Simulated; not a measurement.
# SnPPt5: a trial structure relaxed, part 2 of 4

Aim: relax SnPPt5 from this start, structure listed in a database for this formula (P4/mmm, No. 123), and see where it ends.

DFT r2SCAN, scalar-relativistic, plane waves, PAW. Earlier steps stand in the parts before.

## 3. Coarse relaxation

input.yaml, as its differences from that of step 2:

```diff
@@ -26 +26,6 @@
   eigenvalues: true
+relax:
+  adjacent_minimum: "off"
+  f_tol: 0.04
+  max_steps: 70
+  cell: { stress_tol: 0.4 }
```

Launch:

```sh
$ dft run input.yaml --threads 1 --pin off --max-ram 2560MiB --backend cpu --events-out ev --progress --plain --runs-dir out
```

The log of the run:

```text
Warning: RAYON_NUM_THREADS=1 ignored (pool sized by the plan → 1); use --threads N
Engine: dft, aarch64-unknown-linux-gnu
Pseudopotentials: kind: paw
Pseudopotential: Sn, paw, valence charge 14, recommended cutoff 500 eV (meta_gga), Sn.paw
Pseudopotential: P, paw, valence charge 5, recommended cutoff 500 eV (meta_gga), P.paw
Pseudopotential: Pt, paw, valence charge 18, recommended cutoff 500 eV (meta_gga), Pt.paw
Functional definition: r2SCAN
  parameter k0 = 0.174
  parameter k1 = 0.065
  parameter a1 = 4.9479
  exchange = r2scan_x(k0 = k0, k1 = k1, a1 = a1)
  correlation = r2scan_c
Crystal: 7 atoms, lattice volume = 114.332 Å³
Basis set: ecut = 500 eV, 2915 PW (Γ), exchange–correlation on 120×120×216 points (64 copies of the dense FFT grid, shifted against one another)
Bands: 66, of which v1, the nominal top of the filled ones, is band 55 counted from 1 (54 counted from 0)
Symmetry: 16 space group operations
Space group: P4/mmm (ITA 123), of the structure as read, at distance tolerance 4.9e-5 Å
k-points: 18 of 64
Non-local potential: Sn, projectors of the file, l = 0: 2, l = 1: 2, l = 2: 2, l = 3: 2
Non-local potential: P, projectors of the file, l = 0: 2, l = 1: 2, l = 2: 2
Non-local potential: Pt, projectors of the file, l = 0: 3, l = 1: 2, l = 2: 2, l = 3: 1
PAW form: soft (Blöchl's): semilocal exchange-correlation on the pseudo side does not see the compensation charge
PAW frozen core: Sn, regenerated for the run's functional (the file was generated under x = pbe(κ = 0.804, μ = 0.2195149727645171), c = pbe(β = 0.06672455060314922))
PAW frozen core: P, regenerated for the run's functional (the file was generated under x = pbe(κ = 0.804, μ = 0.2195149727645171), c = pbe(β = 0.06672455060314922))
PAW frozen core: Pt, regenerated for the run's functional (the file was generated under x = pbe(κ = 0.804, μ = 0.2195149727645171), c = pbe(β = 0.06672455060314922))
PAW one-centre angular grid: Sn, 590 points (default); XC on 249 of its mesh's 2787 points in the sphere
PAW one-centre angular grid: P, 302 points (default); XC on 160 Gauss nodes
PAW one-centre angular grid: Pt, 590 points (default); XC on 160 Gauss nodes
Initial density: superposition of atomic densities (neutral atoms: chi_scale 0, normalization atom), corrected by the library's trained network
Initial wavefunctions: pseudopotential atomic-orbital guess
Functional: x = r2scan, c = r2scan; τ floored in thin density (d = 2e-4 eV/Å³)
SCF iter   1: F=-69484.408546 eV  HF=-69484.564191 eV  |F-HF|=1.56e-1  |Δ(HF+E_count)|=         —  Δρ=1.39e-2  dr2=2.62e-1  dr2_τ=7.17e-2  ethr=1.77e-3  ⟨swp⟩=6.1  Hψ=4600  notcnv=0  defer=6
preconditioner: auto → Kerker (q_TF=auto, 2.707 Å⁻¹)  [metal: Δε(μ)=0.083 eV  Ē_g=11.557 eV  σ=0.100 eV  W_gap=0.40  n_scr=38 (ndim 8)  ℏωp=28.8 eV  f_vac=0.006  D(μ)=3.93/eV (n_scr^D=36)]
SCF iter   2: F=-69484.545384 eV  HF=-69484.565585 eV  |F-HF|=2.02e-2  |Δ(HF+E_count)|=   1.39e-3  Δρ=5.58e-3  dr2=3.84e-2  dr2_τ=6.05e-3  ethr=2.40e-4  ⟨swp⟩=2.1  Hψ=1906  notcnv=0  defer=85
SCF iter   3: F=-69484.561879 eV  HF=-69484.564759 eV  |F-HF|=2.88e-3  |Δ(HF+E_count)|=   8.26e-4  Δρ=1.98e-3  dr2=6.00e-3  dr2_τ=1.28e-4  ethr=3.53e-5  ⟨swp⟩=2.0  Hψ=1619  notcnv=0  defer=85
SCF iter   4: F=-69484.564598 eV  HF=-69484.564804 eV  |F-HF|=2.05e-4  |Δ(HF+E_count)|=   4.47e-5  Δρ=3.95e-4  dr2=4.10e-4  dr2_τ=1.47e-5  ethr=5.50e-6  ⟨swp⟩=2.0  Hψ=1578  notcnv=0  defer=85
SCF iter   5: F=-69484.564774 eV  HF=-69484.564834 eV  |F-HF|=6.05e-5  |Δ(HF+E_count)|=   3.07e-5  Δρ=1.64e-4  dr2=8.39e-5  dr2_τ=6.86e-6  ethr=3.76e-7  ⟨swp⟩=2.0  Hψ=1686  notcnv=0  defer=85
SCF iter   6: F=-69484.564832 eV  HF=-69484.564836 eV  |F-HF|=3.72e-6  |Δ(HF+E_count)|=   1.73e-6  Δρ=7.90e-5  dr2=8.55e-6  dr2_τ=1.68e-6  ethr=7.69e-8  ⟨swp⟩=2.0  Hψ=1596  notcnv=0  defer=85
SCF iter   7: F=-69484.564836 eV  HF=-69484.564837 eV  |F-HF|=5.49e-7  |Δ(HF+E_count)|=   5.75e-7  Δρ=2.56e-5  dr2=1.62e-6  dr2_τ=1.04e-7  ethr=7.85e-9  ⟨swp⟩=2.0  Hψ=1772  notcnv=0  defer=85
SCF iter   8: F=-69484.564837 eV  HF=-69484.564837 eV  |F-HF|=1.00e-7  |Δ(HF+E_count)|=   2.65e-7  Δρ=8.94e-6  dr2=2.69e-7  dr2_τ=6.63e-9  ethr=1.48e-9  ⟨swp⟩=2.0  Hψ=1586  notcnv=0  defer=85
SCF iter   9: F=-69484.564837 eV  HF=-69484.564837 eV  |F-HF|=7.07e-9  |Δ(HF+E_count)|=   3.67e-8  Δρ=2.97e-6  dr2=1.85e-8  dr2_τ=5.54e-10  ethr=9.17e-11  ⟨swp⟩=10.6  Hψ=5230  notcnv=0
SCF 1 converged in 9 iterations: F = -69484.564837 eV  dr2 = 1.85e-8
relax step   1: F+E_penalty+E_count = -69484.56483686 eV  Δ(F+E_penalty+E_count) = +0.000e0 eV  max|allowed force component| = 3.597e-2 eV/Å  Δτ_max = 0.0000 Å  P = -5.757 GPa  Ω = 114.332 Å³  (9 SCF iters, dr2 threshold 1.00e-7 eV, accepted)
Crystal: 7 atoms, lattice volume = 105.161 Å³
Basis set: ecut = 500 eV, 2649 PW (Γ), exchange–correlation on 120×120×216 points (64 copies of the dense FFT grid, shifted against one another)
Initial density: handed on by an earlier stage of this run
Initial wavefunctions: those handed on with the density
iter 1 solved again at ethr=8.12e-5 eV; its pass at ethr=3.10e-3 eV (dr2=8.85e-2 eV) is discarded
SCF iter   1: F=-69484.249170 eV  HF=-69483.123141 eV  |F-HF|=1.13e0  |Δ(HF+E_count)|=         —  Δρ=9.79e-3  dr2=9.40e-2  dr2_τ=4.09e0  ethr=8.12e-5  ⟨swp⟩=2.1  Hψ=5726  notcnv=0
preconditioner: auto → Kerker (q_TF=auto, 2.745 Å⁻¹)  [metal: Δε(μ)=0.021 eV  Ē_g=12.335 eV  σ=0.100 eV  W_gap=0.12  n_scr=38 (ndim 8)  ℏωp=30.1 eV  f_vac=0.005  D(μ)=2.15/eV (n_scr^D=16)]
SCF iter   2: F=-69484.316285 eV  HF=-69484.318008 eV  |F-HF|=1.72e-3  |Δ(HF+E_count)|=    1.19e0  Δρ=4.82e-3  dr2=1.54e-2  dr2_τ=3.06e-3  ethr=8.12e-5  ⟨swp⟩=2.0  Hψ=2357  notcnv=0
SCF iter   3: F=-69484.319695 eV  HF=-69484.321764 eV  |F-HF|=2.07e-3  |Δ(HF+E_count)|=   3.76e-3  Δρ=2.14e-3  dr2=5.33e-3  dr2_τ=2.21e-4  ethr=1.42e-5  ⟨swp⟩=1.2  Hψ=1305  notcnv=0
SCF iter   4: F=-69484.321428 eV  HF=-69484.322126 eV  |F-HF|=6.98e-4  |Δ(HF+E_count)|=   3.62e-4  Δρ=4.65e-4  dr2=9.68e-4  dr2_τ=3.03e-5  ethr=4.89e-6  ⟨swp⟩=2.2  Hψ=1679  notcnv=0
SCF iter   5: F=-69484.321989 eV  HF=-69484.322078 eV  |F-HF|=8.87e-5  |Δ(HF+E_count)|=   4.76e-5  Δρ=2.93e-4  dr2=1.62e-4  dr2_τ=2.64e-5  ethr=8.88e-7  ⟨swp⟩=1.9  Hψ=1396  notcnv=0
SCF iter   6: F=-69484.322059 eV  HF=-69484.322062 eV  |F-HF|=2.92e-6  |Δ(HF+E_count)|=   1.58e-5  Δρ=9.06e-5  dr2=1.48e-5  dr2_τ=6.37e-7  ethr=1.49e-7  ⟨swp⟩=2.0  Hψ=1605  notcnv=0
SCF iter   7: F=-69484.322064 eV  HF=-69484.322065 eV  |F-HF|=2.22e-7  |Δ(HF+E_count)|=   2.38e-6  Δρ=2.94e-5  dr2=1.30e-6  dr2_τ=5.00e-8  ethr=1.36e-8  ⟨swp⟩=2.0  Hψ=1658  notcnv=0
SCF iter   8: F=-69484.322065 eV  HF=-69484.322065 eV  |F-HF|=1.75e-8  |Δ(HF+E_count)|=   2.18e-7  Δρ=7.25e-6  dr2=7.87e-8  dr2_τ=5.19e-9  ethr=6.42e-10  ⟨swp⟩=6.7  Hψ=4637  notcnv=0
SCF 2 converged in 8 iterations: F = -69484.322065 eV  dr2 = 7.87e-8
relax step   2: F+E_penalty+E_count = -69484.32206479 eV  Δ(F+E_penalty+E_count) = +2.428e-1 eV  max|allowed force component| = 6.188e-1 eV/Å  Δτ_max = 0.0620 Å  P = +14.239 GPa  Ω = 105.161 Å³  energy of the carried Pulay correction = +3.399e-3 eV  (8 SCF iters, dr2 threshold 7.00e-7 eV, rejected (line search))
Crystal: 7 atoms, lattice volume = 111.712 Å³
Basis set: ecut = 500 eV, 2857 PW (Γ), exchange–correlation on 120×120×216 points (64 copies of the dense FFT grid, shifted against one another)
iter 1 solved again at ethr=1.48e-4 eV; its pass at ethr=3.10e-3 eV (dr2=1.61e-1 eV) is discarded
SCF iter   1: F=-69484.442069 eV  HF=-69483.196404 eV  |F-HF|=1.25e0  |Δ(HF+E_count)|=         —  Δρ=9.75e-3  dr2=1.66e-1  dr2_τ=2.69e0  ethr=1.48e-4  ⟨swp⟩=2.2  Hψ=5281  notcnv=0
preconditioner: auto → Kerker (q_TF=auto, 2.717 Å⁻¹)  [metal: Δε(μ)=0.105 eV  Ē_g=11.705 eV  σ=0.100 eV  W_gap=0.47  n_scr=38 (ndim 8)  ℏωp=29.2 eV  f_vac=0.007  D(μ)=3.63/eV (n_scr^D=36)]
SCF iter   2: F=-69484.617688 eV  HF=-69484.621344 eV  |F-HF|=3.66e-3  |Δ(HF+E_count)|=    1.42e0  Δρ=5.04e-3  dr2=1.69e-2  dr2_τ=7.14e-3  ethr=1.48e-4  ⟨swp⟩=2.0  Hψ=2441  notcnv=0
SCF iter   3: F=-69484.622553 eV  HF=-69484.622916 eV  |F-HF|=3.63e-4  |Δ(HF+E_count)|=   1.57e-3  Δρ=3.06e-3  dr2=5.74e-3  dr2_τ=6.26e-4  ethr=1.55e-5  ⟨swp⟩=1.2  Hψ=1434  notcnv=0  defer=1
SCF iter   4: F=-69484.623084 eV  HF=-69484.623875 eV  |F-HF|=7.90e-4  |Δ(HF+E_count)|=   9.59e-4  Δρ=6.56e-4  dr2=1.21e-3  dr2_τ=1.83e-4  ethr=5.26e-6  ⟨swp⟩=2.0  Hψ=1671  notcnv=0  defer=1
SCF iter   5: F=-69484.623573 eV  HF=-69484.623912 eV  |F-HF|=3.39e-4  |Δ(HF+E_count)|=   3.73e-5  Δρ=4.30e-4  dr2=4.41e-4  dr2_τ=1.95e-5  ethr=1.11e-6  ⟨swp⟩=2.1  Hψ=1660  notcnv=0  defer=1
SCF iter   6: F=-69484.623742 eV  HF=-69484.623873 eV  |F-HF|=1.31e-4  |Δ(HF+E_count)|=   3.88e-5  Δρ=2.15e-4  dr2=1.60e-4  dr2_τ=5.88e-6  ethr=4.04e-7  ⟨swp⟩=1.4  Hψ=1198  notcnv=0  defer=1
SCF iter   7: F=-69484.623829 eV  HF=-69484.623844 eV  |F-HF|=1.50e-5  |Δ(HF+E_count)|=   2.90e-5  Δρ=9.18e-5  dr2=2.06e-5  dr2_τ=4.02e-7  ethr=1.47e-7  ⟨swp⟩=2.0  Hψ=1483  notcnv=0  defer=1
SCF iter   8: F=-69484.623832 eV  HF=-69484.623833 eV  |F-HF|=1.19e-6  |Δ(HF+E_count)|=   1.14e-5  Δρ=3.27e-5  dr2=1.89e-6  dr2_τ=1.29e-7  ethr=1.89e-8  ⟨swp⟩=2.0  Hψ=1601  notcnv=0  defer=1
SCF iter   9: F=-69484.623842 eV  HF=-69484.623843 eV  |F-HF|=3.56e-7  |Δ(HF+E_count)|=   9.79e-6  Δρ=1.50e-5  dr2=4.91e-7  dr2_τ=1.37e-8  ethr=1.73e-9  ⟨swp⟩=2.2  Hψ=1644  notcnv=0  defer=1
SCF iter  10: F=-69484.623843 eV  HF=-69484.623843 eV  |F-HF|=6.84e-10  |Δ(HF+E_count)|=   1.06e-7  Δρ=2.20e-6  dr2=3.92e-9  dr2_τ=6.71e-10  ethr=4.11e-12  ⟨swp⟩=9.1  Hψ=6281  notcnv=0
SCF 3 converged in 10 iterations: F = -69484.623843 eV  dr2 = 3.92e-9
relax step   3: F+E_penalty+E_count = -69484.62384255 eV  Δ(F+E_penalty+E_count) = -5.901e-2 eV  max|allowed force component| = 4.128e-2 eV/Å  Δτ_max = 0.0120 Å  P = -1.173 GPa  Ω = 111.712 Å³  energy of the carried Pulay correction = +9.420e-4 eV  (10 SCF iters, accepted)
Crystal: 7 atoms, lattice volume = 111.114 Å³
Basis set: ecut = 500 eV, 2809 PW (Γ), exchange–correlation on 120×120×216 points (64 copies of the dense FFT grid, shifted against one another)
iter 1 solved again at ethr=6.92e-7 eV; its pass at ethr=3.10e-3 eV (dr2=7.55e-4 eV) is discarded
SCF iter   1: F=-69484.625766 eV  HF=-69484.620801 eV  |F-HF|=4.96e-3  |Δ(HF+E_count)|=         —  Δρ=6.44e-4  dr2=6.36e-4  dr2_τ=5.58e-3  ethr=6.92e-7  ⟨swp⟩=2.5  Hψ=5041  notcnv=0
preconditioner: auto → Kerker (q_TF=auto, 2.720 Å⁻¹)  [metal: Δε(μ)=0.105 eV  Ē_g=11.785 eV  σ=0.100 eV  W_gap=0.47  n_scr=38 (ndim 8)  ℏωp=29.3 eV  f_vac=0.005  D(μ)=3.64/eV (n_scr^D=36)]
SCF iter   2: F=-69484.626312 eV  HF=-69484.626331 eV  |F-HF|=1.92e-5  |Δ(HF+E_count)|=   5.53e-3  Δρ=2.45e-4  dr2=6.09e-5  dr2_τ=2.63e-5  ethr=5.83e-7  ⟨swp⟩=2.0  Hψ=2070  notcnv=0
SCF iter   3: F=-69484.626325 eV  HF=-69484.626335 eV  |F-HF|=9.46e-6  |Δ(HF+E_count)|=   3.39e-6  Δρ=1.44e-4  dr2=2.52e-5  dr2_τ=1.30e-6  ethr=5.58e-8  ⟨swp⟩=1.3  Hψ=1195  notcnv=0
SCF iter   4: F=-69484.626331 eV  HF=-69484.626334 eV  |F-HF|=3.65e-6  |Δ(HF+E_count)|=   4.38e-7  Δρ=3.33e-5  dr2=4.91e-6  dr2_τ=3.95e-7  ethr=2.31e-8  ⟨swp⟩=2.1  Hψ=1708  notcnv=0
SCF iter   5: F=-69484.626333 eV  HF=-69484.626334 eV  |F-HF|=8.62e-7  |Δ(HF+E_count)|=   2.47e-7  Δρ=1.99e-5  dr2=1.38e-6  dr2_τ=4.78e-8  ethr=4.50e-9  ⟨swp⟩=1.1  Hψ=1189  notcnv=0
SCF iter   6: F=-69484.626334 eV  HF=-69484.626334 eV  |F-HF|=5.49e-8  |Δ(HF+E_count)|=   1.32e-7  Δρ=5.77e-6  dr2=1.07e-7  dr2_τ=4.59e-9  ethr=6.42e-10  ⟨swp⟩=5.7  Hψ=4364  notcnv=0
SCF 4 converged in 6 iterations: F = -69484.626334 eV  dr2 = 1.07e-7
relax step   4: F+E_penalty+E_count = -69484.62633379 eV  Δ(F+E_penalty+E_count) = -2.491e-3 eV  max|allowed force component| = 3.005e-2 eV/Å  Δτ_max = 0.0003 Å  P = -0.005 GPa  Ω = 111.114 Å³  energy of the carried Pulay correction = +1.161e-3 eV  (6 SCF iters, dr2 threshold 7.00e-7 eV, accepted)
Initial wavefunctions: pseudopotential atomic-orbital guess (no wavefunctions were taken with the density)
iter 1 solved again at ethr=1.73e-7 eV; its pass at ethr=3.10e-3 eV (dr2=1.89e-4 eV) is discarded
SCF iter   1: F=-69484.625237 eV  HF=-69484.625236 eV  |F-HF|=9.01e-7  |Δ(HF+E_count)|=         —  Δρ=6.72e-5  dr2=7.22e-7  dr2_τ=7.47e-6  ethr=1.73e-7  ⟨swp⟩=3.8  Hψ=7837  notcnv=0
preconditioner: auto → Kerker (q_TF=auto, 2.720 Å⁻¹)  [metal: Δε(μ)=0.107 eV  Ē_g=11.783 eV  σ=0.100 eV  W_gap=0.48  n_scr=38 (ndim 8)  ℏωp=29.3 eV  f_vac=0.005  D(μ)=3.61/eV (n_scr^D=36)]
SCF iter   2: F=-69484.625246 eV  HF=-69484.625246 eV  |F-HF|=1.94e-7  |Δ(HF+E_count)|=   9.31e-6  Δρ=3.53e-5  dr2=2.22e-7  dr2_τ=2.05e-7  ethr=6.63e-10  ⟨swp⟩=2.2  Hψ=2054  notcnv=0
SCF iter   3: F=-69484.625246 eV  HF=-69484.625246 eV  |F-HF|=7.12e-9  |Δ(HF+E_count)|=   2.42e-7  Δρ=2.74e-6  dr2=1.68e-8  dr2_τ=2.52e-9  ethr=2.04e-10  ⟨swp⟩=2.0  Hψ=1742  notcnv=0
SCF iter   4: F=-69484.625246 eV  HF=-69484.625246 eV  |F-HF|=1.95e-9  |Δ(HF+E_count)|=   2.90e-9  Δρ=1.17e-6  dr2=4.04e-9  dr2_τ=1.89e-10  ethr=4.11e-12  ⟨swp⟩=7.1  Hψ=4642  notcnv=0
SCF 5 converged in 4 iterations: F = -69484.625246 eV  dr2 = 4.04e-9
relax step   5: F+E_penalty+E_count = -69484.62524586 eV  Δ(F+E_penalty+E_count) = +1.088e-3 eV  max|allowed force component| = 3.005e-2 eV/Å  Δτ_max = 0.0000 Å  P = -0.012 GPa  Ω = 111.114 Å³  stress off target by 1.78e-2 GPa  SCF on the basis re-selected at this cell (its energy is not comparable with the rows above)  (4 SCF iters)
basis re-selected at this cell: Δ(F+E_penalty+E_count) = +1.088e-3 eV, ΔP = -0.007 GPa vs the last step (what re-selecting the basis moved, of the pressure what is left beyond the Pulay correction that the steps carried, after the strain that the cell walked since its last selection, with what the two solves' SCF thresholds leave and, on support functions, any second-order correction that the steps lacked; it is no measure of the basis error at this ecutwfc). This SCF's stress stands 1.78e-2 GPa from its target on what of the cell is left free (relax.cell.stress_tol is 4.00e-1 GPa) and its largest allowed force component is 3.00e-2 eV/Å (relax.f_tol is 4.00e-2 eV/Å): within both
SCF converged after 4 iterations
Free energy (F): -69484.625246 eV
Harris-Foulkes:  -69484.625246 eV  (|F-HF|=1.95e-9)
Internal energy: -69484.607184 eV  (E = F + TS)
E sigma→0 (E₀):  -69484.616215 eV
Entropy (-TS):   -0.018061 eV (-2.580 meV/atom)
Fermi energy:    20.417608 eV
--- Per-component energies (eV) ---
  E_band       = -934.441326
  E_kinetic    = 3461.082964
  E_local      = -9232.375403  (includes V_loc(G=0)·N_el)
  E_nonlocal   = 1010.517874
  E_hartree    = 3721.659397
  E_xc         = -1687.180849
  E_vxc        = -1864.515509  (∫ρ·V_xc dr)
  E_paw        = -52141.850853  (= ΣΔE_a)
  E_vpaw       = -1871.058699  (= ΣTr[D̂ρ^β])
  E_aug_tail   = 0.000751  (compensation charges beyond the density's cutoff)
  E_vtau       = 118.589484  (kinetic-family band-sum trace: ∫τ·v_τ [+ j·A + Jᵃ·Aᵃ] dr)
  E_ewald      = -14615.948069
  E_core_change = -0.512995  (= ΣΔE_core)
  E_smearing   = -0.018061  (= −TS)
  E_closure    = 0.000000  (closes the sum)
  Σ components = -69484.625246   (vs F -69484.625246, Δ=0.00e0)
--- Forces (eV/Å), atoms counted from 1 ---
  atom   1  Sn     0.00000000    -0.00000000     0.00000000
  atom   2  P      0.00000000    -0.00000000     0.00000000
  atom   3  Pt     0.00000000     0.00000000     0.00000000
  atom   4  Pt    -0.00000000     0.00000000    -0.03004866
  atom   5  Pt     0.00000000    -0.00000000    -0.03004866
  atom   6  Pt     0.00000000     0.00000000     0.03004866
  atom   7  Pt     0.00000000     0.00000000     0.03004866
  max |Σ_I F_I| component: 1.73e-18 eV/Å
--- Stress (GPa, compression-positive) ---
       -0.009531      -0.000000       0.000000
       -0.000000      -0.009531      -0.000000
        0.000000      -0.000000      -0.017752
  P = ⅓ Tr σ = -0.0123 GPa (-0.123 kbar)
--- Band table (eV; the first three rows and the last of 18) ---
  k-point 0: bands = ["-80.5934", "-80.5891", "-80.5714", "-80.5672", "-80.1987", "-34.4248", "-34.4248", "-34.4087", "-34.4087", "-34.3157", "-34.2647", "-34.2285", "-34.1659", "-34.0769", "-34.0769", "-34.0685", "-34.0685", "-33.8866", "-33.8866", "-33.8207", "-2.5930", "-2.5883", "-2.5714", "-2.5602", "-2.5602", "5.8538", "9.2060", "10.7566", "12.9521", "12.9521", "13.5068", "13.9777", "13.9971", "14.2055", "14.4376", "14.4423", "14.9342", "14.9342", "16.5405", "16.5405", "16.9229", "17.0489", "17.1270", "17.3358", "17.8307", "17.8307", "18.5717", "18.5999", "18.6060", "18.6060", "18.8188", "18.9892", "18.9892", "20.1831", "20.2339", "21.7849", "22.0106", "23.7838", "23.7838", "24.6747", "24.7273", "25.3346", "25.3346", "27.1734", "27.6553", "27.6790"]
  k-point 1: bands = ["-80.5934", "-80.5892", "-80.5714", "-80.5672", "-80.1987", "-34.4229", "-34.4229", "-34.4106", "-34.4106", "-34.3226", "-34.2644", "-34.2196", "-34.1663", "-34.0768", "-34.0768", "-34.0686", "-34.0686", "-33.8865", "-33.8865", "-33.8226", "-2.5930", "-2.5882", "-2.5713", "-2.5603", "-2.5603", "5.9235", "8.9164", "10.9639", "12.9212", "12.9212", "13.2358", "14.0368", "14.1665", "14.3847", "14.4063", "14.6836", "15.1302", "15.1302", "16.5447", "16.6036", "16.6036", "16.6889", "17.0676", "17.3102", "17.3102", "17.5663", "18.0954", "18.0954", "18.5934", "18.7017", "19.2910", "20.1272", "20.1272", "20.1835", "20.2335", "21.0918", "22.3655", "23.0795", "23.0795", "24.2400", "24.7340", "25.9248", "25.9248", "27.1555", "27.5410", "27.9853"]
  k-point 2: bands = ["-80.5933", "-80.5892", "-80.5714", "-80.5672", "-80.1987", "-34.4200", "-34.4200", "-34.4136", "-34.4136", "-34.3286", "-34.2641", "-34.2117", "-34.1666", "-34.0767", "-34.0767", "-34.0687", "-34.0687", "-33.8865", "-33.8865", "-33.8246", "-2.5930", "-2.5881", "-2.5713", "-2.5603", "-2.5603", "6.0006", "8.6631", "11.1498", "12.8923", "12.8923", "12.9973", "14.0933", "14.3153", "14.3245", "14.5536", "15.1870", "15.4138", "15.4138", "15.7059", "16.4412", "16.4412", "16.8982", "17.0861", "17.1115", "17.1115", "17.5527", "17.8104", "17.8104", "18.5962", "18.7069", "19.6625", "20.1840", "20.2330", "20.6521", "21.3351", "21.3351", "21.9953", "21.9953", "23.1215", "23.1447", "24.7404", "26.6106", "26.6106", "27.1473", "27.7683", "28.3625"]
  k-point 17: bands = ["-80.5823", "-80.5823", "-80.5782", "-80.5782", "-80.1988", "-34.5317", "-34.5065", "-34.2889", "-34.2889", "-34.2512", "-34.2465", "-34.2415", "-34.2371", "-34.2030", "-34.2030", "-33.9877", "-33.9803", "-33.8803", "-33.8803", "-33.8261", "-2.6105", "-2.5705", "-2.5705", "-2.5475", "-2.5254", "7.1168", "10.8274", "11.8974", "11.8974", "13.8206", "13.8206", "13.8425", "14.0352", "14.7248", "15.1409", "15.1409", "15.4773", "15.4773", "16.0894", "16.4399", "16.4399", "16.7079", "16.8070", "16.8070", "16.9805", "17.0297", "17.0297", "17.4893", "17.5741", "17.6642", "17.8441", "18.4797", "18.9532", "19.5559", "20.6664", "20.6664", "20.6915", "20.6915", "23.5932", "24.4921", "25.4524", "25.4524", "25.5161", "25.5161", "25.8477", "28.1989"]
--- Relaxed structure (4 steps of the walk, 3 accepted, 1 SCFs on fresh bases) ---
  F+E_penalty+E_count = -69484.62524586 eV   max|allowed force component| = 3.005e-2 eV/Å   (the final SCF, on the basis selected at the relaxed cell)
  cell:  # Å, volume = 111.1144 Å³
    - [3.9646479332181372, 5.54974789063752e-34, 4.5587214815951055e-34]
    - [5.54974789063752e-34, 3.9646479332181372, 4.7569267634035895e-34]
    - [8.168623604832645e-34, 8.523781152868848e-34, 7.069051644429426]
  atoms:
    - { symbol: Sn, position: [9.537196515454426e-35, 1.5061562460954537e-36, 3.4610343541902576e-20] }
    - { symbol: P, position: [0.5, 0.5, 0.5] }
    - { symbol: Pt, position: [0.5, 0.5, 3.461034354190258e-20] }
    - { symbol: Pt, position: [0.5, 1.2802328091811404e-35, 0.7020408823215891] }
    - { symbol: Pt, position: [8.203172411769925e-36, 0.5, 0.7020408823215891] }
    - { symbol: Pt, position: [0.5, 1.2802328091811383e-35, 0.29795911767841077] }
    - { symbol: Pt, position: [4.73632348102517e-35, 0.5, 0.29795911767841077] }
```

It took 93 s on 1 thread of Arm Neoverse V2, shared host; peak memory 0.66 GiB.

Relaxation path:

```
step  energy from step 1 (eV/cell)  largest force component (eV/Å)  pressure (GPa)  volume (Å³)
   1                        0.0000                          0.0360           -5.76       114.33
   2                        0.2428                          0.6188           14.24       105.16
   3                       -0.0590                          0.0413           -1.17       111.71
   4                       -0.0615                          0.0301            0.00       111.11
   5                       -0.0604                          0.0300           -0.01       111.11
```

Step 1 is the start. Step 5 repeats the geometry before it on a plane-wave basis chosen anew for that cell, so its energy need not be comparable with the rows above. Step 2 was tried and not accepted.

|  | before | after | change |
| --- | --- | --- | --- |
| a (Å) | 3.996 | 3.965 | -0.8 % |
| b (Å) | 3.996 | 3.965 | -0.8 % |
| c (Å) | 7.160 | 7.069 | -1.3 % |
| volume (Å³/atom) | 16.33 | 15.87 | -2.8 % |
| shortest distance (Å) | 2.460 | 2.443 | -0.7 % |
| space group (0.01 Å) | P4/mmm | P4/mmm | same |

The run keeps the 16 symmetry operations of the start, so it could not have lowered the symmetry.

(Part 2 of 4 ends here.)
